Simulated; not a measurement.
# BiS2: from the listed structure to its properties, part 3 of 3

This session takes BiS2 and sets out to find the equilibrium cell and see whether it has a gap, which orbitals make up the states near it and how charge is shared.

DFT LDA, scalar-relativistic, plane waves, PAW.

### Step 5. Bands, states and charges

File input.yaml:

```yaml
crystal:
  lattice:
    - [7.8315218506, -1.9787721366, 0.0503153285]
    - [7.8315218506, 1.9787721366, 0.0503153285]
    - [-6.8814808944, 0.0, 8.6285390287]
  atoms:
    - { symbol: Bi, position: [0.709155898, 0.709155898, 0.617227924] }
    - { symbol: Bi, position: [0.5985901884, 0.5985901884, 0.8684417793] }
    - { symbol: Bi, position: [0.4014098116, 0.4014098116, 0.1315582207] }
    - { symbol: Bi, position: [0.290844102, 0.290844102, 0.382772076] }
    - { symbol: S, position: [0.6523389296, 0.6523389296, 0.3353927055] }
    - { symbol: S, position: [0.2156085142, 0.2156085142, 0.8475016853] }
    - { symbol: S, position: [0.0764160085, 0.0764160085, 0.0300887111] }
    - { symbol: S, position: [0.7843914858, 0.7843914858, 0.1524983147] }
    - { symbol: S, position: [0.9634217465, 0.9634217465, 0.5526615969] }
    - { symbol: S, position: [0.9235839915, 0.9235839915, 0.9699112889] }
    - { symbol: S, position: [0.3476610704, 0.3476610704, 0.6646072945] }
    - { symbol: S, position: [0.0365782535, 0.0365782535, 0.4473384031] }
basis:
  ecutwfc: 420
kpoints:
  mp_grid: { grid: [8, 8, 4] }
  band_path:
    path:
      - [[0.0, 0.0, 0.0], [-0.27584615, 0.27584615, 0.0]]
      - [[-0.72415385, -0.27584615, 0.0], [-0.5, -0.5, 0.0], [0.0, 0.0, 0.0], [-0.5, -0.5, 0.5], [-0.74684052, -0.25315948, 0.5]]
      - [[-0.25315948, 0.25315948, 0.5], [0.0, 0.0, 0.5], [0.0, 0.0, 0.0]]
      - [[-0.5, 0.0, 0.5], [0.0, 0.0, 0.0], [-0.5, 0.0, 0.0]]
    npoints: 10
hamiltonian:
  xc: lda
scf:
  occupations: { method: gaussian, width: 0.02 }
  n_extra_bands: 30
output:
  forces: true
  stress: true
  eigenvalues: true
  populations: true
  dos: { projected: true, de: 0.02, nscf_kmesh: { grid: [12, 12, 6] } }
  bader: false
  write_density: true
  write_potential: true
  elf: true
  volumetric_format: npy
```

The run is started by

```console
$ dft run input.yaml --threads 8 --pin off --max-ram 22528MiB --backend cpu --events-out ev --progress --plain --runs-dir out
```

Log:

```text
Warning: RAYON_NUM_THREADS=8 ignored (pool sized by the plan → 8); use --threads N
basis.fft_grid_basis auto: the FFT boxes are laid along the combinations [[1, -1, 0], [0, 1, 0], [1, 0, 1]] of the cell's own vectors, 3.958, 8.078 and 8.952 Å long. The dense box has 27×54×60 points. Along the cell's own vectors, as sized, it would have 54×54×75, 2.50 times as many. Of the 4 symmetry operations that the crystal satisfies within crystal.symmetry.tolerance (time reversal apart; of a slab, those that keep its plane) the dense box along the cell's own vectors carries 4, and the one as laid loses 2 of those. basis.fft_grid_basis: typed keeps the cell's own vectors: state it where this run's energies or levels are differenced outside the engine with another run's, or held beside a run that keeps those vectors. Those combinations have planes normal to reciprocal vector 3, as the cell's own vectors have. Each planar average written beside output.write_density, output.write_potential has a row for each plane of the box: 60. The volumetric files lie along those combinations, not along the cell's own vectors: a cube or XSF file states them, and fields.json those of NumPy files.
scf.n_extra_bands = 30 over 54 filled bands (N_el = 108.0): the run solves 84 bands
Engine: dft, x86_64-unknown-linux-gnu
Pseudopotentials: kind: paw
Pseudopotential: Bi, paw, valence charge 15, recommended cutoff 420 eV (normal), Bi.paw
Pseudopotential: S, paw, valence charge 6, recommended cutoff 420 eV (normal), S.paw
Functional definition: SPW92
  exchange = slater_x
  correlation = pw_c
Crystal: 12 atoms, lattice volume = 268.800 Å³
Basis set: ecut = 420 eV, 5287 PW (Γ), FFT grids on a1−a2, a2, a1+a3
Bands: 84, of which v1, the nominal top of the filled ones, is band 54 counted from 1 (53 counted from 0)
Symmetry: 4 space group operations
Space group: C2/m (ITA 12), of the structure as read, at distance tolerance 6.5e-5 Å
k-points: 78 of 256
Non-local potential: Bi, projectors of the file, l = 0: 2, l = 1: 2, l = 2: 2, l = 3: 2
Non-local potential: S, projectors of the file, l = 0: 2, l = 1: 2, l = 2: 2
PAW form: soft (Blöchl's): semilocal exchange-correlation on the pseudo side does not see the compensation charge
PAW frozen core: Bi, regenerated for the run's functional, and the local potential with it (the file was generated under x = pbe(κ = 0.804, μ = 0.2195149727645171), c = pbe(β = 0.06672455060314922))
PAW frozen core: S, regenerated for the run's functional, and the local potential with it (the file was generated under x = pbe(κ = 0.804, μ = 0.2195149727645171), c = pbe(β = 0.06672455060314922))
PAW one-centre angular grid: Bi, 590 points (default); XC on 64 Gauss nodes
PAW one-centre angular grid: S, 110 points (default); XC on 64 Gauss nodes
Initial density: superposition of atomic densities (neutral atoms: chi_scale 0, normalization atom), corrected by the library's trained network
Initial wavefunctions: pseudopotential atomic-orbital guess
Functional: x = slater, c = lda
SCF iter   1: F=—  HF=-55303.489988 eV  |F-HF|=—  |Δ(HF+E_count)|=         —  Δρ=6.65e-3  dr2=1.70e-1  ethr=1.77e-3  ⟨swp⟩=6.0  Hψ=29172  notcnv=0  defer=1160
preconditioner: auto → Resta (q_TF=auto, 2.344 Å⁻¹)  ε∞=2.7  [insulator: Δε(μ)=0.814 eV  Ē_g=18.034 eV  σ=0.020 eV  W_gap=1.00  n_scr=60 (ndim 8)  ℏωp=23.5 eV  f_vac=0.000  D(μ)=0.00/eV (n_scr^D=0)  ε∞_Penn≈2.7]
SCF iter   2: F=—  HF=-55303.457735 eV  |F-HF|=—  |Δ(HF+E_count)|=   3.23e-2  Δρ=3.68e-3  dr2=4.95e-2  ethr=1.58e-4  ⟨swp⟩=1.1  Hψ=7585  notcnv=0  defer=1505
SCF iter   3: F=—  HF=-55303.445037 eV  |F-HF|=—  |Δ(HF+E_count)|=   1.27e-2  Δρ=5.13e-4  dr2=1.17e-3  ethr=4.59e-5  ⟨swp⟩=2.0  Hψ=6923  notcnv=0  defer=1835
SCF iter   4: F=—  HF=-55303.444785 eV  |F-HF|=—  |Δ(HF+E_count)|=   2.52e-4  Δρ=1.18e-4  dr2=3.29e-5  ethr=1.08e-6  ⟨swp⟩=2.0  Hψ=8919  notcnv=0  defer=1835
SCF iter   5: F=—  HF=-55303.444943 eV  |F-HF|=—  |Δ(HF+E_count)|=   1.58e-4  Δρ=2.49e-5  dr2=1.40e-6  ethr=3.05e-8  ⟨swp⟩=2.2  Hψ=8179  notcnv=0  defer=1835
SCF iter   6: F=—  HF=-55303.444943 eV  |F-HF|=—  |Δ(HF+E_count)|=   1.82e-7  Δρ=7.66e-6  dr2=2.73e-7  ethr=9.26e-11  ⟨swp⟩=20.1  Hψ=64232  notcnv=0
SCF iter   7: F=-55303.444943 eV  HF=-55303.444943 eV  |F-HF|=1.88e-9  |Δ(HF+E_count)|=   5.80e-8  Δρ=1.63e-6  dr2=1.13e-8  ethr=9.26e-11  ⟨swp⟩=9.0  Hψ=34847  notcnv=0
SCF 1 converged in 7 iterations: F = -55303.444943 eV  dr2 = 1.13e-8
NSCF: frozen V_eff on 94 k-points
NSCF: frozen V_eff on 242 k-points
SCF converged after 7 iterations
Free energy (F): -55303.444943 eV
Harris-Foulkes:  -55303.444943 eV  (|F-HF|=1.88e-9)
Internal energy: -55303.444943 eV  (E = F + TS)
E sigma→0 (E₀):  -55303.444943 eV
Fermi energy:    9.200836 eV
--- Per-component energies (eV) ---
  E_band       = -380.505422
  E_kinetic    = 2067.318383
  E_local      = -7028.354910  (includes V_loc(G=0)·N_el)
  E_nonlocal   = 2503.078046
  E_hartree    = 2281.965642
  E_xc         = -1376.688821
  E_vxc        = -1285.863658  (∫ρ·V_xc dr)
  E_paw        = -45960.693501  (= ΣΔE_a)
  E_vpaw       = -1200.614756  (= ΣTr[D̂ρ^β])
  E_aug_tail   = -0.002081  (compensation charges beyond the density's cutoff)
  E_ewald      = -7791.273744
  E_core_change = 1.206041  (= ΣΔE_core)
  E_smearing   = -0.000000  (= −TS)
  E_closure    = -0.000000  (closes the sum)
  Σ components = -55303.444943   (vs F -55303.444943, Δ=0.00e0)
--- Forces (eV/Å), atoms counted from 1 ---
  atom   1  Bi     0.00296942     0.00000000     0.00317225
  atom   2  Bi     0.00032614     0.00000000     0.00304546
  atom   3  Bi    -0.00032614     0.00000000    -0.00304546
  atom   4  Bi    -0.00296942     0.00000000    -0.00317225
  atom   5  S     -0.00128687     0.00000000    -0.00016716
  atom   6  S      0.00017806     0.00000000    -0.00042098
  atom   7  S      0.00256893     0.00000000    -0.00012157
  atom   8  S     -0.00017806     0.00000000     0.00042098
  atom   9  S      0.00287993     0.00000000     0.00103155
  atom  10  S     -0.00256893     0.00000000     0.00012157
  atom  11  S      0.00128687     0.00000000     0.00016716
  atom  12  S     -0.00287993     0.00000000    -0.00103155
  max |Σ_I F_I| component: 8.67e-19 eV/Å
--- Stress (GPa, compression-positive) ---
       -0.007920      -0.000000       0.010927
       -0.000000      -0.003641       0.000000
        0.010927       0.000000       0.004140
  P = ⅓ Tr σ = -0.0025 GPa (-0.025 kbar)
--- Band table (eV; the first three rows and the last of 78) ---
  k-point 0: bands = ["-14.1346", "-14.1283", "-14.1087", "-14.1086", "-14.1064", "-14.0992", "-14.0931", "-14.0829", "-14.0820", "-14.0798", "-14.0767", "-14.0724", "-14.0680", "-14.0673", "-14.0623", "-14.0618", "-14.0519", "-14.0419", "-14.0407", "-14.0291", "-6.7515", "-6.1971", "-4.9144", "-4.7943", "-4.0262", "-3.8531", "-3.1540", "-2.9337", "-1.0827", "-0.7003", "-0.2233", "0.4395", "3.0419", "3.8845", "4.1216", "4.1983", "4.9284", "5.2177", "5.3585", "5.4566", "5.6916", "5.7795", "5.9661", "6.3266", "6.4312", "6.9243", "7.0501", "7.3744", "7.7043", "7.7890", "7.8329", "8.2527", "8.5202", "8.6698", "9.9045", "10.0168", "10.4718", "10.7631", "11.1344", "11.3049", "11.3941", "11.6101", "11.8568", "11.9797", "12.0024", "12.0601", "12.4323", "13.7984", "14.2307", "14.5387", "14.9539", "15.1320", "15.6734", "16.5226", "16.5869", "16.7873", "16.9149", "17.0098", "17.1776", "17.2933", "17.5439", "18.1049", "18.2252", "18.3968"]
  k-point 1: bands = ["-14.1346", "-14.1283", "-14.1087", "-14.1086", "-14.1058", "-14.1008", "-14.0923", "-14.0830", "-14.0818", "-14.0798", "-14.0770", "-14.0724", "-14.0681", "-14.0673", "-14.0622", "-14.0615", "-14.0516", "-14.0418", "-14.0409", "-14.0291", "-6.6967", "-6.2679", "-4.9611", "-4.8623", "-3.8534", "-3.7238", "-3.1973", "-3.0856", "-0.9298", "-0.5620", "-0.3827", "0.2980", "3.0112", "3.4641", "4.0303", "4.5386", "4.9690", "5.1153", "5.2316", "5.6350", "5.8727", "6.0788", "6.1695", "6.3794", "6.7644", "6.9293", "6.9914", "7.2598", "7.3213", "7.6119", "7.9725", "8.2449", "8.2770", "8.4837", "9.8189", "10.3336", "10.6662", "10.8172", "10.8952", "11.1625", "11.2296", "11.7331", "11.9126", "12.0752", "12.1050", "12.1945", "12.3721", "13.4311", "14.2670", "14.5045", "14.8912", "15.2885", "15.7970", "16.1880", "16.6526", "16.7369", "16.9379", "17.1603", "17.1791", "17.2696", "17.6568", "18.0618", "18.1280", "18.3550"]
  k-point 2: bands = ["-14.1346", "-14.1283", "-14.1087", "-14.1086", "-14.1045", "-14.1031", "-14.0917", "-14.0831", "-14.0815", "-14.0798", "-14.0774", "-14.0724", "-14.0681", "-14.0673", "-14.0622", "-14.0612", "-14.0513", "-14.0418", "-14.0412", "-14.0291", "-6.6121", "-6.3702", "-4.9762", "-4.9342", "-3.7064", "-3.4825", "-3.2924", "-3.2825", "-0.7206", "-0.6560", "-0.2283", "0.0054", "2.9693", "3.3093", "3.9882", "4.2393", "5.0699", "5.1349", "5.8194", "5.8250", "5.9656", "5.9681", "6.2319", "6.7036", "6.9327", "6.9641", "7.0093", "7.0585", "7.1861", "7.6113", "7.7095", "7.7674", "8.3087", "8.4404", "9.9753", "10.2404", "10.6356", "10.9586", "11.0114", "11.0471", "11.3848", "11.4331", "12.0373", "12.0444", "12.2360", "12.2915", "12.4860", "13.0540", "14.1818", "14.6684", "14.7896", "14.9505", "16.1871", "16.3914", "16.5206", "16.8230", "17.0187", "17.2102", "17.2212", "17.2302", "17.5657", "17.6548", "18.1391", "18.3118"]
  k-point 77: bands = ["-14.1347", "-14.1284", "-14.1089", "-14.1083", "-14.1051", "-14.0982", "-14.0965", "-14.0829", "-14.0820", "-14.0797", "-14.0765", "-14.0723", "-14.0681", "-14.0674", "-14.0620", "-14.0610", "-14.0518", "-14.0418", "-14.0404", "-14.0291", "-6.4965", "-6.2680", "-5.3707", "-5.2957", "-3.6129", "-3.5342", "-2.3093", "-2.2671", "-1.8954", "-1.8339", "0.0835", "0.1810", "3.7636", "4.1721", "4.4362", "4.4583", "4.5891", "4.7867", "4.8085", "4.9881", "5.9764", "6.1146", "6.4880", "6.4981", "6.6103", "7.0763", "7.1418", "7.2312", "7.3436", "7.5827", "7.6250", "7.6586", "8.1727", "8.2695", "10.0939", "10.4010", "10.5955", "10.8531", "11.3306", "11.4370", "11.6549", "11.7713", "12.0645", "12.1596", "12.1810", "12.3671", "12.6225", "12.7787", "14.1335", "14.2493", "15.2178", "15.7577", "16.0889", "16.1932", "16.1992", "16.2977", "16.7747", "16.8648", "17.0908", "17.6131", "17.6993", "17.7224", "18.0474", "18.1879"]
--- Löwdin populations: 12 sites ---
  site symbol       q [e]
     0     Bi     14.2411
     1     Bi     14.2616
     2     Bi     14.2616
     3     Bi     14.2411
     4      S      6.4090
     5      S      6.4300
     6      S      6.1280
     7      S      6.4300
     8      S      6.2109
     9      S      6.1280
    10      S      6.4090
    11      S      6.2109
  spilling = 0.005915 (of n_electrons = 108.000000)
```

Wall time 48 s (8 threads of Intel Xeon Platinum 8488C (Sapphire Rapids), shared host); peak memory 3.4 GiB.

Per atom:

```
atom  Löwdin electrons
 Bi1             14.24
 Bi2             14.26
 Bi3             14.26
 Bi4             14.24
  S5              6.41
  S6              6.43
  S7              6.13
  S8              6.43
  S9              6.21
 S10              6.13
 S11              6.41
 S12              6.21
```

The Löwdin counts miss 0.64 of the 108 electrons, which the atomic orbitals do not span, so they are no charges.

From bands.tsv, the levels nearest the gap at the path's corners, in eV from the valence-band top:

```tsv
point	band 51	band 52	band 53	band 54	band 55	band 56	band 57	band 58
Γ	-0.93	-0.51	-0.24	-0.09	1.14	1.26	1.71	2.00
C	-1.01	-1.00	-0.74	-0.57	1.37	1.99	2.23	2.26
C2	-1.01	-1.00	-0.74	-0.57	1.37	1.99	2.23	2.26
Y2	-1.34	-0.91	-0.74	-0.50	1.08	1.79	1.86	2.07
Γ	-0.93	-0.51	-0.24	-0.09	1.14	1.26	1.71	2.00
M2	-1.14	-1.10	-0.59	-0.49	1.33	1.64	1.83	2.09
D	-1.10	-1.01	-0.82	-0.64	1.79	1.89	1.96	2.16
D2	-1.10	-1.01	-0.82	-0.64	1.79	1.89	1.96	2.16
A	-1.05	-0.99	-0.45	-0.32	1.21	1.48	1.88	2.20
Γ	-0.93	-0.51	-0.24	-0.09	1.14	1.26	1.71	2.00
L2	-1.05	-1.03	-0.75	-0.63	1.22	2.02	2.31	2.32
Γ	-0.93	-0.51	-0.24	-0.09	1.14	1.26	1.71	2.00
V2	-1.17	-0.86	-0.67	-0.40	1.45	1.89	2.02	2.26
```

Highest filled and lowest empty level along the path:

```
distance (1/Å)  highest filled (eV)  lowest empty (eV)
          0.00                -0.09               1.14
          0.35                -0.52               2.08
          0.70                -0.73               1.68
          0.95                -0.42               1.24
          1.23                -0.11               1.34
          1.52                -0.49               1.10
          1.74                -0.51               1.11
          1.95                -0.26               0.99
          2.14                -0.10               1.12
          2.30                -0.20               1.03
          2.46                -0.42               1.29
          2.74                -0.35               1.49
          3.05                -0.18               1.31
          3.29                -0.64               1.79
          3.61                -0.59               1.58
          3.93                -0.49               1.41
          4.16                -0.31               1.18
          4.31                -0.26               1.03
          4.45                -0.09               1.14
          4.71                -0.66               1.57
          5.04                -0.35               1.74
          5.38                -0.13               1.21
          5.71                -0.59               1.95
          6.05                -0.45               1.51
```

Counts of states by energy window (eV from the valence-band top), total and by projection:

| from | to | total | Bi 6p | S 3p |
| --- | --- | --- | --- | --- |
| -8 | -7 | 0.00 | 0.00 | 0.00 |
| -7 | -6 | 0.10 | 0.03 | 0.07 |
| -6 | -5 | 5.14 | 1.24 | 3.63 |
| -5 | -4 | 7.34 | 1.66 | 5.20 |
| -4 | -3 | 7.53 | 1.77 | 5.27 |
| -3 | -2 | 8.40 | 1.59 | 6.18 |
| -2 | -1 | 8.63 | 0.84 | 7.23 |
| -1 | 0 | 6.87 | 0.41 | 5.94 |
| 0 | 1 | 0.02 | 0.01 | 0.00 |
| 1 | 2 | 4.19 | 2.06 | 1.39 |
| 2 | 3 | 9.18 | 4.51 | 3.37 |
| 3 | 4 | 9.95 | 4.46 | 4.09 |
| 4 | 5 | 4.57 | 2.16 | 1.70 |
| 5 | 6 | 1.62 | 0.17 | 0.17 |

Below -8 eV lie 64 or so more states.

The maps below are laid out on this run's own conventional cell (a, b, c = 15.663, 3.958, 11.037 Å).

Density in a lattice plane of the grid's cell (edges 15.66 and 11.04 Å, at 0.000 of the third edge), which holds Bi and S.

Ten even steps from ' ' (0.02 e/Å³) to '@' (7.39 e/Å³):
```
            ..              ::**..        ....  
        ..  ..            ::@@**                
        ....              ::::                  
                ......              ..          
..            ..  ..            ..@@**          
..            ....              ****            
......                                      ....
..            ****              ....            
..          **@@..            ..  ..            
            ..              ......              
                    ::::              ....      
                  **@@::            ..  ..      
    ....        ..**::              ..          
......                                      ....
```
Columns run along the first of these edges and rows up along the second, over one cell in 24 and 14 even steps from the bottom left corner. Atoms in the plane (fractional): Bi at (0.71, 0.62), Bi at (0.60, 0.87), Bi at (0.40, 0.13), Bi at (0.29, 0.38), S at (0.65, 0.34), S at (0.22, 0.85), S at (0.08, 0.03), S at (0.78, 0.15), S at (0.96, 0.55), S at (0.92, 0.97), S at (0.35, 0.66), S at (0.04, 0.45).

ELF in the same plane.

Ten even steps from ' ' (0.01) to '@' (0.92):
```
**@@##  --%%%%@@--        ::==::==..    ==%%++##
--::  --@@  **##    ....::==::::--      ##@@##..
      ##%%@@%%  ::%%@@==--++++--    ......      
--==..==##==  ++%%**@@::--==::  ::++++==..      
@@%%..      ==%%  %%**        --++  ::--      %%
++****##::..**%%@@==        ..==::..--    ..##..
%%++%%%%    --------..      ..--------    %%%%++
++..##..    --..::==..        ==@@%%**..::##****
@@%%      --::  ++--        **%%  %%==      ..%%
--      ..==++++::  ::==--::@@**%%++  ==##==..==
        ......    --++++--==@@%%::  %%@@%%##    
--..##@@##      --::::==::....    ##**  @@--  ::
**##++%%==    ..==::==::        --@@%%%%--  ##@@
%%--==##    --==--::..      ..::--==--    ##==--
```
Columns run along the first of these edges and rows up along the second, over one cell in 24 and 14 even steps from the bottom left corner. Atoms in the plane (fractional): Bi at (0.71, 0.62), Bi at (0.60, 0.87), Bi at (0.40, 0.13), Bi at (0.29, 0.38), S at (0.65, 0.34), S at (0.22, 0.85), S at (0.08, 0.03), S at (0.78, 0.15), S at (0.96, 0.55), S at (0.92, 0.97), S at (0.35, 0.66), S at (0.04, 0.45).

Both are smooth fields of the valence electrons: close to the nuclei they are not physical.

The highest ELF values outside the cores: 0.93 in the shell around S, 0.8 Å from S; 0.92 beside S, off the lines to its neighbours, 0.8 Å from S; 0.81 on the S–S line, 1.0 Å from S.

### Step 6. Outcome

The summary covers parts 1 to 3. Changes of volume or cell count from the first structure of part 1.

| quantity | value |
| --- | --- |
| relaxed cell (conventional) | a = 15.663 Å, b = 3.958 Å, c = 11.037 Å, α = 90.00°, β = 128.21°, γ = 90.00° |
| space group (0.01 Å) | C2/m (No. 12) |
| volume | 22.40 Å³/atom |
| formation energy (elements from runs with the same settings, not shown) | -0.34 eV/atom |
| gap | 0.91 eV |

**Reading.** The relaxed volume is 9.9 % smaller than at the start. The shape changed too: the edges of the input's cell moved by -1.4, -1.4, -5.3 %. The gap is 0.91 eV; the smallest value lies off the path, on the mesh. Of the projected weight, the top eV of the valence band is S 3p (88 %), and the lowest eV of the conduction band Bi 6p (52 %) and S 3p (35 %). These runs have no spin-orbit coupling; with Bi it would split and shift bands.

These are semilocal Kohn-Sham gaps, which aren't the measured quantity. Such gaps usually fall short of the measured ones; spin-orbit coupling, left out here, narrows gaps with Bi, so the two errors partly cancel.
